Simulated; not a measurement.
# SnSe: one atom moved over a plane

The task, for SnSe: map the energy of atom 1 (Sn) over a plane.

Computed with an electronic-structure code (DFT LDA, scalar-relativistic, plane waves, PAW, unless a step's input says otherwise).

## (1) The structure to begin with

The structure is cubic, space group Fm-3m (No. 225). The conventional cell has a = 6.020 Å, b = 6.020 Å, c = 6.020 Å, α = 90.00°, β = 90.00°, γ = 90.00°. Around Sn (site symmetry m-3m) lie 6 Se at 3.01 Å. Around Se (site symmetry m-3m) lie 6 Sn at 3.01 Å.

Coordinates:

```
CELL_PARAMETERS angstrom
0.00000 3.01000 3.01000
3.01000 0.00000 3.01000
3.01000 3.01000 0.00000
ATOMIC_POSITIONS crystal
Sn 0.00000 0.00000 0.00000
Se 0.50000 0.50000 0.50000
```

The cell is taken as given, not relaxed at this level.

## (2) Zero of energy

Reference values: F = -11263.6217 eV; pressure -3.36 GPa; largest force 0.000 eV/Å; gap on the mesh 0.61 eV. It was computed beforehand with the settings of the runs below.

## (3) The scan: one atom moved over a plane

Atom 1 (Sn) is moved by p along (0.000, 1.000, 0.000) and q along (0.000, 0.000, 1.000) (Å), all else fixed; its images in the other cells move with it. Points alike by symmetry are run once.

## (4) At p = -0.200, q = -0.200

input.yaml reads:

```yaml
crystal:
  lattice:
    - [0.0, 3.01, 3.01]
    - [3.01, 0.0, 3.01]
    - [3.01, 3.01, 0.0]
  atoms:
    - { symbol: Sn, position: [-0.0664451827, 0.0, 0.0] }
    - { symbol: Se, position: [0.5, 0.5, 0.5] }
basis:
  ecutwfc: 420
kpoints:
  mp_grid: { grid: [8, 8, 8] }
hamiltonian:
  xc: lda
scf:
  occupations: { method: gaussian, width: 0.05 }
output:
  forces: true
  stress: true
  eigenvalues: true
```

Launch:

```sh
$ dft run input.yaml --threads 1 --pin off --max-ram 2560MiB --backend cpu --events-out ev --progress --plain --runs-dir out
```

Output, shortened:

```text
Warning: RAYON_NUM_THREADS=1 ignored (pool sized by the plan → 1); use --threads N
[...]
Pseudopotentials: kind: paw
Pseudopotential: Sn, paw, valence charge 14, recommended cutoff 420 eV (normal), Sn.paw
Pseudopotential: Se, paw, valence charge 16, recommended cutoff 420 eV (normal), Se.paw
Functional definition: SPW92
[...]
Crystal: 2 atoms, lattice volume = 54.542 Å³
Basis set: ecut = 420 eV, 1067 PW (Γ)
Bands: 19, of which v1, the nominal top of the filled ones, is band 15 counted from 1 (14 counted from 0)
Symmetry: 4 space group operations
Space group: Imm2 (ITA 44), of the structure as read, at distance tolerance 3.8e-5 Å
k-points: 95 of 512 (time reversal used)
[...]
SCF iter   1: F=—  HF=-11263.619764 eV  |F-HF|=—  |Δ(HF+E_count)|=         —  Δρ=5.17e-3  dr2=9.31e-3  ethr=1.77e-3  ⟨swp⟩=5.9  Hψ=8793  notcnv=0
[...]
SCF iter   6: F=-11263.614084 eV  HF=-11263.614084 eV  |F-HF|=1.83e-8  |Δ(HF+E_count)|=   3.72e-7  Δρ=1.24e-5  dr2=5.84e-8  ethr=3.33e-10  ⟨swp⟩=6.4  Hψ=8821  notcnv=0
[...]
SCF converged after 6 iterations
Free energy (F): -11263.614084 eV
[...]
E sigma→0 (E₀):  -11263.614084 eV
Fermi energy:    8.966713 eV
[...]
--- Forces (eV/Å), atoms counted from 1 ---
  atom   1  Sn     0.00000000     0.12194995     0.12194995
  atom   2  Se     0.00000000    -0.12194022    -0.12194022
[...]
--- Stress (GPa, compression-positive) ---
       -2.946199       0.000000      -0.000000
        0.000000      -1.826575       0.466657
       -0.000000       0.466657      -1.826575
  P = ⅓ Tr σ = -2.1998 GPa (-21.998 kbar)
--- Band table (eV; the first three rows and the last of 95) ---
  k-point 0: bands = ["-39.1424", "-39.1405", "-39.1387", "-39.1300", "-39.1289", "-12.6965", "-12.6936", "-12.6909", "-12.6896", "-12.6846", "-5.2458", "3.5749", "6.3888", "6.6186", "6.6274", "12.4775", "12.5289", "13.0563", "14.6081"]
[...]
```

It took 29 s on 1 thread of Intel Xeon at 2.50GHz (Skylake/Cascade Lake), shared host; peak memory 0.41 GiB.

## (5) p = -0.200, q = 0.000

input.yaml, as its differences from that of step 4:

```diff
@@ -6,3 +6,3 @@
   atoms:
-    - { symbol: Sn, position: [-0.0664451827, 0.0, 0.0] }
+    - { symbol: Sn, position: [-0.0332225914, 0.0332225914, -0.0332225914] }
     - { symbol: Se, position: [0.5, 0.5, 0.5] }
```

Launch:

```sh
$ dft run input.yaml --threads 1 --pin off --max-ram 2560MiB --backend cpu --events-out ev --progress --plain --runs-dir out
```

Output, shortened:

```text
Warning: RAYON_NUM_THREADS=1 ignored (pool sized by the plan → 1); use --threads N
[...]
Pseudopotentials: kind: paw
Pseudopotential: Sn, paw, valence charge 14, recommended cutoff 420 eV (normal), Sn.paw
Pseudopotential: Se, paw, valence charge 16, recommended cutoff 420 eV (normal), Se.paw
Functional definition: SPW92
[...]
Crystal: 2 atoms, lattice volume = 54.542 Å³
Basis set: ecut = 420 eV, 1067 PW (Γ)
Bands: 19, of which v1, the nominal top of the filled ones, is band 15 counted from 1 (14 counted from 0)
Symmetry: 8 space group operations
Space group: I4mm (ITA 107), of the structure as read, at distance tolerance 3.8e-5 Å
k-points: 59 of 512 (time reversal used)
[...]
SCF iter   1: F=—  HF=-11263.627035 eV  |F-HF|=—  |Δ(HF+E_count)|=         —  Δρ=5.10e-3  dr2=8.55e-3  ethr=1.77e-3  ⟨swp⟩=5.9  Hψ=5443  notcnv=0
[...]
SCF iter   6: F=-11263.621603 eV  HF=-11263.621603 eV  |F-HF|=1.76e-8  |Δ(HF+E_count)|=   3.31e-7  Δρ=1.10e-5  dr2=4.83e-8  ethr=3.33e-10  ⟨swp⟩=6.2  Hψ=5436  notcnv=0
[...]
SCF converged after 6 iterations
Free energy (F): -11263.621603 eV
[...]
E sigma→0 (E₀):  -11263.621603 eV
Fermi energy:    8.951030 eV
[...]
--- Forces (eV/Å), atoms counted from 1 ---
  atom   1  Sn     0.00000000     0.05855237     0.00000000
  atom   2  Se    -0.00000000    -0.05854098     0.00000000
[...]
--- Stress (GPa, compression-positive) ---
       -3.120894      -0.000000       0.000000
       -0.000000      -2.020580       0.000000
        0.000000       0.000000      -3.120894
  P = ⅓ Tr σ = -2.7541 GPa (-27.541 kbar)
--- Band table (eV; the first three rows and the last of 59) ---
  k-point 0: bands = ["-39.1175", "-39.1137", "-39.1137", "-39.1110", "-39.1092", "-12.7157", "-12.7142", "-12.7129", "-12.7080", "-12.7080", "-5.2004", "3.5436", "6.4794", "6.6047", "6.6047", "12.6824", "12.6824", "13.0533", "14.6442"]
[...]
```

Run time: 20 s. Hardware: 1 thread of Intel Xeon at 2.50GHz (Skylake/Cascade Lake), shared host; peak memory 0.38 GiB.

## (6) Point p = -0.200, q = -0.100

input.yaml, as its differences from that of step 5:

```diff
@@ -6,3 +6,3 @@
   atoms:
-    - { symbol: Sn, position: [-0.0332225914, 0.0332225914, -0.0332225914] }
+    - { symbol: Sn, position: [-0.049833887, 0.0166112957, -0.0166112957] }
     - { symbol: Se, position: [0.5, 0.5, 0.5] }
@@ -20 +20,5 @@
   eigenvalues: true
+  write_density: true
+  write_potential: true
+  elf: true
+  volumetric_format: npy
```

Launch:

```sh
$ dft run input.yaml --threads 1 --pin off --max-ram 2560MiB --backend cpu --events-out ev --progress --plain --runs-dir out
```

Output, shortened:

```text
Warning: RAYON_NUM_THREADS=1 ignored (pool sized by the plan → 1); use --threads N
[...]
Pseudopotentials: kind: paw
Pseudopotential: Sn, paw, valence charge 14, recommended cutoff 420 eV (normal), Sn.paw
Pseudopotential: Se, paw, valence charge 16, recommended cutoff 420 eV (normal), Se.paw
Functional definition: SPW92
[...]
Crystal: 2 atoms, lattice volume = 54.542 Å³
Basis set: ecut = 420 eV, 1067 PW (Γ)
Bands: 19, of which v1, the nominal top of the filled ones, is band 15 counted from 1 (14 counted from 0)
Symmetry: 2 space group operations
Space group: Cm (ITA 8), of the structure as read, at distance tolerance 3.8e-5 Å
k-points: 150 of 512 (time reversal used)
[...]
SCF iter   1: F=—  HF=-11263.626091 eV  |F-HF|=—  |Δ(HF+E_count)|=         —  Δρ=5.12e-3  dr2=8.77e-3  ethr=1.77e-3  ⟨swp⟩=5.9  Hψ=13887  notcnv=0
[...]
SCF iter   6: F=-11263.620620 eV  HF=-11263.620620 eV  |F-HF|=1.76e-8  |Δ(HF+E_count)|=   3.32e-7  Δρ=1.15e-5  dr2=5.26e-8  ethr=3.33e-10  ⟨swp⟩=9.9  Hψ=22700  notcnv=0
[...]
SCF converged after 6 iterations
Free energy (F): -11263.620620 eV
[...]
E sigma→0 (E₀):  -11263.620620 eV
Fermi energy:    8.958592 eV
[...]
--- Forces (eV/Å), atoms counted from 1 ---
  atom   1  Sn     0.00000000     0.07562960     0.02581915
  atom   2  Se     0.00000000    -0.07562301    -0.02581276
[...]
--- Stress (GPa, compression-positive) ---
       -3.075725       0.000000       0.000000
        0.000000      -1.970542       0.275844
        0.000000       0.275844      -2.813390
  P = ⅓ Tr σ = -2.6199 GPa (-26.199 kbar)
--- Band table (eV; the first three rows and the last of 150) ---
  k-point 0: bands = ["-39.1239", "-39.1215", "-39.1205", "-39.1157", "-39.1144", "-12.7101", "-12.7076", "-12.7075", "-12.7030", "-12.7014", "-5.2119", "3.5517", "6.4579", "6.6064", "6.6105", "12.6281", "12.6508", "13.0423", "14.6265"]
[...]
```

Wall time 45 s (1 thread of Intel Xeon at 2.50GHz (Skylake/Cascade Lake), shared host); peak memory 0.45 GiB.

Axes a, b and c in the maps are those of this run's conventional cell (a, b, c = 6.020, 6.020, 4.257 Å).

Density in a lattice plane of the grid's cell (edges 6.02 and 4.26 Å, at 0.000 of the third edge), which holds Sn and Se.

Values in e/Å³, 8 rows by 12 columns:
```
 2.94  0.67  0.21  0.35  1.52 10.80  5.70  0.67  0.19  0.18  0.72  2.95
 0.31  0.13  0.17  0.44  1.07  1.19  0.46  0.16  0.10  0.20  0.49  0.63
 0.08  0.08  0.17  0.37  0.45  0.28  0.11  0.06  0.09  0.16  0.20  0.14
 0.06  0.10  0.21  0.31  0.24  0.12  0.06  0.07  0.13  0.17  0.13  0.07
 0.10  0.29  0.65  0.59  0.24  0.10  0.11  0.23  0.37  0.31  0.15  0.08
 0.51  2.81  3.69  0.92  0.22  0.19  0.46  1.15  1.05  0.44  0.16  0.14
 5.19 13.14  4.27  0.45  0.26  0.70  5.71 10.80  1.53  0.33  0.18  0.61
12.88  6.54  0.77  0.26  0.58  7.03 45.28  7.03  0.55  0.19  0.36  3.04
```
Columns run along the first of these edges and rows up along the second, over one cell in 12 and 8 even steps from the bottom left corner. Atoms in the plane (fractional): Sn at (0.05, 0.07), Se at (0.50, 0.00).

ELF in the same plane.

Ten even steps from ' ' (0.00) to '@' (0.80):
```
  ..--==--==##@@@@%%++::--##@@@@##==--======..  
--====--==**%%@@@@##****%%@@@@##==--========::::
====----==##@@@@@@@@@@@@@@%%##==::--============
==--::--++##@@@@@@@@@@@@%%**--..::--============
::....--++##%%@@@@%%%%**==::....::--========----
  ....--++**######**++--..    ..::::------::::..
  ..::--==========--::..    ..::----==----::..  
..::----------------::....::==++**##****==--....
::----------==----::::::==**%%%%@@@@%%%%**--....
--==--::::--==------==**%%@@@@@@@@@@@@%%++--::--
==::..  ..::==----==##@@@@@@@@@@@@@@@@##==----==
..      ..--==--++##@@@@%%****%%@@@@%%**----====
        ::----++##@@@@##----++%%@@@@##==--====..
      ::==--==##@@@@##--..--##@@@@##==--====::  
```
Columns run along the first of these edges and rows up along the second, over one cell in 24 and 14 even steps from the bottom left corner. Atoms in the plane (fractional): Sn at (0.05, 0.07), Se at (0.50, 0.00).

Both are smooth fields of the valence electrons: close to the nuclei they are not physical.

Maxima of ELF outside the ion cores: 0.81 in the shell around Se, 0.8 Å from Se.

## (7) At p = -0.100, q = 0.000

input.yaml, as its differences from that of step 6:

```diff
@@ -6,3 +6,3 @@
   atoms:
-    - { symbol: Sn, position: [-0.049833887, 0.0166112957, -0.0166112957] }
+    - { symbol: Sn, position: [-0.0166112957, 0.0166112957, -0.0166112957] }
     - { symbol: Se, position: [0.5, 0.5, 0.5] }
```

Launch:

```sh
$ dft run input.yaml --threads 1 --pin off --max-ram 2560MiB --backend cpu --events-out ev --progress --plain --runs-dir out
```

Output, shortened:

```text
[...]
SCF converged after 6 iterations
Free energy (F): -11263.622804 eV
[...]
E sigma→0 (E₀):  -11263.622804 eV
Fermi energy:    8.947230 eV
[...]
--- Forces (eV/Å), atoms counted from 1 ---
  atom   1  Sn     0.00000000    -0.01388891     0.00000000
  atom   2  Se    -0.00000000     0.01389070     0.00000000
[...]
--- Stress (GPa, compression-positive) ---
       -3.296057      -0.000000       0.000000
       -0.000000      -3.039433       0.000000
        0.000000      -0.000000      -3.296057
  P = ⅓ Tr σ = -3.2105 GPa (-32.105 kbar)
--- Band table (eV; the first three rows and the last of 59) ---
  k-point 0: bands = ["-39.0960", "-39.0943", "-39.0936", "-39.0936", "-39.0924", "-12.7341", "-12.7331", "-12.7322", "-12.7306", "-12.7306", "-5.1646", "3.5189", "6.5552", "6.5872", "6.5872", "12.8822", "12.8822", "12.9824", "14.6310"]
[...]
```

It took 17 s on 1 thread of Intel Xeon at 2.50GHz (Skylake/Cascade Lake), shared host; peak memory 0.39 GiB.

The maps below are laid out on this run's own conventional cell (a, b, c = 4.257, 4.257, 6.020 Å).

Density in a lattice plane of the grid's cell (edges 4.26 and 6.02 Å, at 0.000 of the third edge), which holds Sn and Se.

Ten even steps from '0' (0.02 e/Å³) to '9' (45.28 e/Å³):
```
2200000000000002
1000000000000000
0000000000000000
0000000000000000
0000000000000000
0000000000000000
0000000000000000
0000000000000000
4200000000000002
9510000000000015
4200000000000002
0000000000000000
0000000000000000
0000000000000000
0000000000000000
0000000000000000
0000000000000000
0000000000000000
1100000000000001
3210000000000012
```
Columns run along the first of these edges and rows up along the second, over one cell in 16 and 20 even steps from the bottom left corner. Atoms in the plane (fractional): Sn at (0.00, 0.98), Se at (0.00, 0.50).

ELF in the same plane.

Ten even steps from ' ' (0.00) to '@' (0.79):
```
    ..====--::..  ..::--====..  
....--====--..      ..--====--..
--======--::..      ..::--======
--------::..          ..::------
++====--::..          ..::--====
%%%%##++--::          ::--++##%%
@@@@@@%%**==..      ..==**%%@@@@
%%@@@@@@%%++::      ::++%%@@@@@@
--++%%@@@@##--..  ..--##@@@@%%++
..--##@@@@##--..  ..--##@@@@##--
--++%%@@@@##--..  ..--##@@@@%%++
%%@@@@@@%%**::..  ..::**%%@@@@@@
@@@@@@%%**==..      ..==**%%@@@@
%%####++--..          ..--++####
====--::..              ..::--==
------::..              ..::----
========--..          ..--======
----======::..      ..::======--
  ..--====--..      ..--====--..
    ..====--::..  ..::--====..  
```
Columns run along the first of these edges and rows up along the second, over one cell in 16 and 20 even steps from the bottom left corner. Atoms in the plane (fractional): Sn at (0.00, 0.98), Se at (0.00, 0.50).

Both are smooth fields of the valence electrons: close to the nuclei they are not physical.

Outside the cores ELF peaks at 0.80 in the shell around Se, 0.8 Å from Se.

(Part 1 of 2 ends here.)
